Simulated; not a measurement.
# Li3Bi: a listed cell, distorted in several ways

How do energy, forces, pressure and gap of Li3Bi change under distortions that keep the symmetry? Each case is one self-consistent run.

Program: an electronic-structure code. Level of theory: DFT PBEsol, scalar-relativistic, plane waves, PAW. These are calculated values, not measurements.


## Step 1: The system as given

The structure is cubic, space group Fm-3m (No. 225). Conventional cell: a = 6.691 Å, b = 6.691 Å, c = 6.691 Å, α = 90.00°, β = 90.00°, γ = 90.00°. Around Li (site symmetry -43m) lie 4 Bi at 2.90 Å and 4 Li at 2.90 Å. Around Li (site symmetry m-3m) lie 8 Li at 2.90 Å. Bi (site symmetry m-3m) is surrounded by 8 Li at 2.90 Å.

As a file:

```
Li Bi
1.0
     0.00000    3.34550    3.34550
     3.34550    0.00000    3.34550
     3.34550    3.34550    0.00000
Li Bi
3 1
Direct
  0.75000 0.75000 0.75000
  0.50000 0.50000 0.50000
  0.25000 0.25000 0.25000
  0.00000 0.00000 0.00000
```

The structure comes from the Materials Project (structure only).

## Step 2: A change within the space group

What differs from the listed cell: strain xx, yy, zz, yz, xz, xy = +4.1, +4.1, +4.1, +0.0, +0.0, +0.0 %.

Contents of input.yaml:

```yaml
crystal:
  lattice:
    - [0.0, 3.4812229803, 3.4812229803]
    - [3.4812229803, 0.0, 3.4812229803]
    - [3.4812229803, 3.4812229803, 0.0]
  atoms:
    - { symbol: Li, position: [0.75, 0.75, 0.75] }
    - { symbol: Li, position: [0.5, 0.5, 0.5] }
    - { symbol: Li, position: [0.25, 0.25, 0.25] }
    - { symbol: Bi, position: [0.0, 0.0, 0.0] }
basis:
  ecutwfc: 420
kpoints:
  mp_grid: { grid: [10, 10, 10] }
hamiltonian:
  xc: pbesol
scf:
  occupations: { method: gaussian, width: 0.05 }
output:
  forces: true
  stress: true
  eigenvalues: true
```

Command:

```
$ dft run input.yaml --threads 1 --pin off --max-ram 1331MiB --backend cpu --events-out ev --progress --plain --runs-dir out
```

Log, shortened:

```text
Warning: RAYON_NUM_THREADS=1 ignored (pool sized by the plan → 1); use --threads N
[...]
Pseudopotentials: kind: paw
Pseudopotential: Li, paw, valence charge 3, recommended cutoff 420 eV (normal), Li.paw
Pseudopotential: Bi, paw, valence charge 15, recommended cutoff 420 eV (normal), Bi.paw
Functional definition: PBEsol
[...]
Crystal: 4 atoms, lattice volume = 84.377 Å³
Basis set: ecut = 420 eV, 1639 PW (Γ), exchange–correlation on 72×72×72 points (8 copies of the dense FFT grid, shifted against one another)
Bands: 16, of which v1, the nominal top of the filled ones, is band 12 counted from 1 (11 counted from 0)
Symmetry: 48 space group operations
Space group: Fm-3m (ITA 225), of the structure as read, at distance tolerance 4.4e-5 Å
k-points: 47 of 1000
[...]
SCF iter   1: F=—  HF=-12853.152446 eV  |F-HF|=—  |Δ(HF+E_count)|=         —  Δρ=1.66e-3  dr2=2.60e-3  ethr=1.77e-3  ⟨swp⟩=5.5  Hψ=3493  notcnv=0
[...]
SCF iter   6: F=-12853.149817 eV  HF=-12853.149817 eV  |F-HF|=1.24e-9  |Δ(HF+E_count)|=   5.93e-8  Δρ=1.42e-6  dr2=2.17e-9  ethr=8.04e-11  ⟨swp⟩=3.7  Hψ=3490  notcnv=0
[...]
SCF converged after 6 iterations
Free energy (F): -12853.149817 eV
[...]
E sigma→0 (E₀):  -12853.149817 eV
Fermi energy:    5.139917 eV
[...]
--- Forces (eV/Å), atoms counted from 1 ---
  atom   1  Li     0.00000000    -0.00000000    -0.00000000
  atom   2  Li     0.00000000     0.00000000     0.00000000
  atom   3  Li     0.00000000    -0.00000000     0.00000000
  atom   4  Bi    -0.00000000     0.00000000    -0.00000000
[...]
--- Stress (GPa, compression-positive) ---
       -3.124225      -0.000000      -0.000000
        0.000000      -3.124225       0.000000
       -0.000000       0.000000      -3.124225
  P = ⅓ Tr σ = -3.1242 GPa (-31.242 kbar)
--- Band table (eV; the first three rows and the last of 47) ---
  k-point 0: bands = ["-41.6555", "-40.8710", "-40.8668", "-16.7845", "-16.7845", "-16.7845", "-16.7682", "-16.7682", "-5.4251", "4.9556", "4.9556", "4.9556", "5.4462", "7.8624", "7.8624", "7.8624"]
[...]
```

It took 11 s on 1 thread of an x86-64 CPU, shared host; peak memory 0.39 GiB.

## Step 3: A change within the space group

Against the listed cell: strain xx, yy, zz, yz, xz, xy = -1.2, -1.2, -1.2, +0.0, +0.0, +0.0 %.

Edit input.yaml of step 2 so:

```diff
@@ -2,5 +2,5 @@
   lattice:
-    - [0.0, 3.4812229803, 3.4812229803]
-    - [3.4812229803, 0.0, 3.4812229803]
-    - [3.4812229803, 3.4812229803, 0.0]
+    - [0.0, 3.3041124115, 3.3041124115]
+    - [3.3041124115, 0.0, 3.3041124115]
+    - [3.3041124115, 3.3041124115, 0.0]
   atoms:
```

Command:

```
$ dft run input.yaml --threads 1 --pin off --max-ram 1331MiB --backend cpu --events-out ev --progress --plain --runs-dir out
```

Log, shortened:

```text
Warning: RAYON_NUM_THREADS=1 ignored (pool sized by the plan → 1); use --threads N
[...]
[... 4 set-up lines as earlier in the session ...]
[...]
Crystal: 4 atoms, lattice volume = 72.143 Å³
Basis set: ecut = 420 eV, 1411 PW (Γ), exchange–correlation on 64×64×64 points (8 copies of the dense FFT grid, shifted against one another)
Bands: 16, of which v1, the nominal top of the filled ones, is band 12 counted from 1 (11 counted from 0)
[... 1 set-up line as earlier in the session ...]
Space group: Fm-3m (ITA 225), of the structure as read, at distance tolerance 4.2e-5 Å
k-points: 47 of 1000
[...]
SCF iter   1: F=—  HF=-12853.268145 eV  |F-HF|=—  |Δ(HF+E_count)|=         —  Δρ=2.34e-3  dr2=5.49e-3  ethr=1.77e-3  ⟨swp⟩=5.5  Hψ=3437  notcnv=0
[...]
SCF iter   6: F=-12853.264200 eV  HF=-12853.264200 eV  |F-HF|=5.48e-9  |Δ(HF+E_count)|=   2.71e-8  Δρ=4.14e-6  dr2=1.15e-8  ethr=2.18e-10  ⟨swp⟩=3.7  Hψ=3212  notcnv=0
[...]
SCF converged after 6 iterations
Free energy (F): -12853.264200 eV
[...]
E sigma→0 (E₀):  -12853.264200 eV
Fermi energy:    6.570831 eV
[...]
--- Forces (eV/Å), atoms counted from 1 ---
  atom   1  Li     0.00000000     0.00000000     0.00000000
  atom   2  Li     0.00000000    -0.00000000    -0.00000000
  atom   3  Li     0.00000000     0.00000000     0.00000000
  atom   4  Bi    -0.00000000     0.00000000     0.00000000
[...]
--- Stress (GPa, compression-positive) ---
        0.620016      -0.000000       0.000000
       -0.000000       0.620016       0.000000
        0.000000      -0.000000       0.620016
  P = ⅓ Tr σ = 0.6200 GPa (6.200 kbar)
--- Band table (eV; the first three rows and the last of 47) ---
  k-point 0: bands = ["-40.0783", "-39.3250", "-39.3166", "-15.5274", "-15.5274", "-15.5274", "-15.5030", "-15.5030", "-4.5043", "6.3573", "6.3573", "6.3573", "7.5506", "9.2958", "9.2958", "9.2958"]
[...]
```

Run time: 10 s. Hardware: 1 thread of an x86-64 CPU, shared host; peak memory 0.37 GiB.

## Step 4: A change within the space group

Against the listed cell: strain xx, yy, zz, yz, xz, xy = -2.9, -2.9, -2.9, +0.0, +0.0, +0.0 %.

Edit input.yaml of step 3 so:

```diff
@@ -2,5 +2,5 @@
   lattice:
-    - [0.0, 3.3041124115, 3.3041124115]
-    - [3.3041124115, 0.0, 3.3041124115]
-    - [3.3041124115, 3.3041124115, 0.0]
+    - [0.0, 3.2469044265, 3.2469044265]
+    - [3.2469044265, 0.0, 3.2469044265]
+    - [3.2469044265, 3.2469044265, 0.0]
   atoms:
@@ -22 +22,6 @@
   eigenvalues: true
+  populations: true
+  write_density: true
+  write_potential: true
+  elf: true
+  volumetric_format: npy
```

Command:

```
$ dft run input.yaml --threads 1 --pin off --max-ram 1331MiB --backend cpu --events-out ev --progress --plain --runs-dir out
```

Log, shortened:

```text
Warning: RAYON_NUM_THREADS=1 ignored (pool sized by the plan → 1); use --threads N
[...]
[... 4 set-up lines as earlier in the session ...]
[...]
Crystal: 4 atoms, lattice volume = 68.460 Å³
Basis set: ecut = 420 eV, 1363 PW (Γ), exchange–correlation on 64×64×64 points (8 copies of the dense FFT grid, shifted against one another)
Bands: 16, of which v1, the nominal top of the filled ones, is band 12 counted from 1 (11 counted from 0)
[... 1 set-up line as earlier in the session ...]
Space group: Fm-3m (ITA 225), of the structure as read, at distance tolerance 4.1e-5 Å
k-points: 47 of 1000
[...]
SCF iter   1: F=—  HF=-12853.233754 eV  |F-HF|=—  |Δ(HF+E_count)|=         —  Δρ=2.44e-3  dr2=5.38e-3  ethr=1.77e-3  ⟨swp⟩=5.4  Hψ=3423  notcnv=0
[...]
SCF converged after 6 iterations
Free energy (F): -12853.229487 eV
[...]
E sigma→0 (E₀):  -12853.229487 eV
Fermi energy:    7.105009 eV
[...]
--- Forces (eV/Å), atoms counted from 1 ---
  atom   1  Li     0.00000000     0.00000000    -0.00000000
  atom   2  Li     0.00000000     0.00000000     0.00000000
  atom   3  Li     0.00000000     0.00000000     0.00000000
  atom   4  Bi    -0.00000000     0.00000000    -0.00000000
[...]
--- Stress (GPa, compression-positive) ---
        2.476718      -0.000000       0.000000
        0.000000       2.476718       0.000000
       -0.000000      -0.000000       2.476718
  P = ⅓ Tr σ = 2.4767 GPa (24.767 kbar)
--- Band table (eV; the first three rows and the last of 47) ---
  k-point 0: bands = ["-39.5120", "-38.7750", "-38.7646", "-15.0703", "-15.0703", "-15.0703", "-15.0424", "-15.0424", "-4.1694", "6.8790", "6.8790", "6.8790", "8.3529", "9.8232", "9.8232", "9.8232"]
[...]
--- Löwdin populations: 4 sites ---
  site symbol       q [e]
     0     Li      2.4060
     1     Li      2.4076
     2     Li      2.4060
     3     Bi     16.4948
  spilling = 0.011898 (of n_electrons = 24.000000)
```

It took 12 s on 1 thread of an x86-64 CPU, shared host; peak memory 0.36 GiB.

Site by site:

```tsv
atom	Löwdin electrons
Li1	2.41
Li2	2.41
Li3	2.41
Bi4	16.49
```

The Löwdin counts miss 0.29 of the 24 electrons, which the atomic orbitals do not span, so they are no charges.

Axes a, b and c in the maps are those of this run's conventional cell (a, b, c = 6.494, 6.494, 6.494 Å).

Density in a lattice plane of the grid's cell (edges 6.49 and 6.49 Å, at 0.000 of the third edge), which holds Li and Bi.

Values in e/Å³, 12 rows by 12 columns:
```
4.41 2.07 0.39 0.13 0.06 0.12 0.98 0.12 0.06 0.12 0.39 2.07
0.57 0.39 0.18 0.09 0.06 0.06 0.07 0.06 0.06 0.09 0.18 0.39
0.15 0.13 0.09 0.07 0.09 0.13 0.15 0.12 0.09 0.07 0.09 0.12
0.07 0.06 0.06 0.09 0.18 0.39 0.57 0.39 0.18 0.09 0.06 0.06
0.98 0.12 0.06 0.13 0.39 2.07 4.41 2.07 0.39 0.12 0.06 0.12
8.41 0.98 0.07 0.15 0.57 4.41 8.20 4.41 0.57 0.15 0.07 0.98
0.98 0.12 0.06 0.12 0.39 2.07 4.41 2.07 0.39 0.13 0.06 0.12
0.07 0.06 0.06 0.09 0.18 0.39 0.57 0.39 0.18 0.09 0.06 0.06
0.15 0.12 0.09 0.07 0.09 0.12 0.15 0.13 0.09 0.07 0.09 0.13
0.57 0.39 0.18 0.09 0.06 0.06 0.07 0.06 0.06 0.09 0.18 0.39
4.41 2.07 0.39 0.12 0.06 0.12 0.98 0.12 0.06 0.13 0.39 2.07
8.20 4.41 0.57 0.15 0.07 0.98 8.41 0.98 0.07 0.15 0.57 4.41
```
Columns run along the first of these edges and rows up along the second, over one cell in 12 and 12 even steps from the bottom left corner. Atoms in the plane (fractional): Li at (0.00, 0.50), Li at (0.50, 0.00), Bi at (0.00, 0.00), Bi at (0.50, 0.50).

ELF in the same plane.

Values, 12 rows by 12 columns:
```
0.20 0.38 0.49 0.57 0.22 0.05 0.43 0.05 0.23 0.57 0.49 0.37
0.45 0.49 0.56 0.40 0.25 0.22 0.18 0.23 0.25 0.40 0.56 0.49
0.60 0.57 0.40 0.25 0.40 0.57 0.60 0.57 0.40 0.26 0.40 0.57
0.18 0.22 0.25 0.40 0.56 0.49 0.45 0.49 0.56 0.40 0.25 0.23
0.43 0.05 0.22 0.57 0.49 0.38 0.20 0.37 0.49 0.57 0.23 0.05
0.94 0.43 0.18 0.60 0.45 0.20 0.36 0.20 0.45 0.60 0.18 0.43
0.43 0.05 0.23 0.57 0.49 0.37 0.20 0.38 0.49 0.57 0.22 0.05
0.18 0.23 0.25 0.40 0.56 0.49 0.45 0.49 0.56 0.40 0.25 0.22
0.60 0.57 0.40 0.26 0.40 0.57 0.60 0.57 0.40 0.25 0.40 0.57
0.45 0.49 0.56 0.40 0.25 0.23 0.18 0.22 0.25 0.40 0.56 0.49
0.20 0.37 0.49 0.57 0.23 0.05 0.43 0.05 0.22 0.57 0.49 0.38
0.36 0.20 0.45 0.60 0.18 0.43 0.94 0.43 0.18 0.60 0.45 0.20
```
Columns run along the first of these edges and rows up along the second, over one cell in 12 and 12 even steps from the bottom left corner. Atoms in the plane (fractional): Li at (0.00, 0.50), Li at (0.50, 0.00), Bi at (0.00, 0.00), Bi at (0.50, 0.50).

Both are smooth fields of the valence electrons: close to the nuclei they are not physical.

The highest ELF values outside the cores: 0.61 on the Li–Bi line, 1.6 Å from Li; 0.60 between the atoms, 1.5 Å from Bi.

## Step 5: Summary of results

```
step                             case  energy (meV/atom)  pressure (GPa)  largest force (eV/Å)  gap on the mesh (eV)
   2  a change within the space group               +0.0            -3.1                  0.00                  0.36
   3  a change within the space group              -28.6             0.6                  0.00                  0.41
   4  a change within the space group              -19.9             2.5                  0.00                  0.43
```

Energies are counted from step 2, with the smearing taken to zero. 

What this shows: Among the distorted cells of the listed formula and level the gap runs from 0.36 eV to 0.43 eV. These runs have no spin-orbit coupling; with Bi it would split and shift bands.

The gaps are Kohn-Sham values of a semilocal functional, not quasiparticle or optical gaps. Such gaps usually fall short of the measured ones; spin-orbit coupling, left out here, narrows gaps with Bi, so the two errors partly cancel.
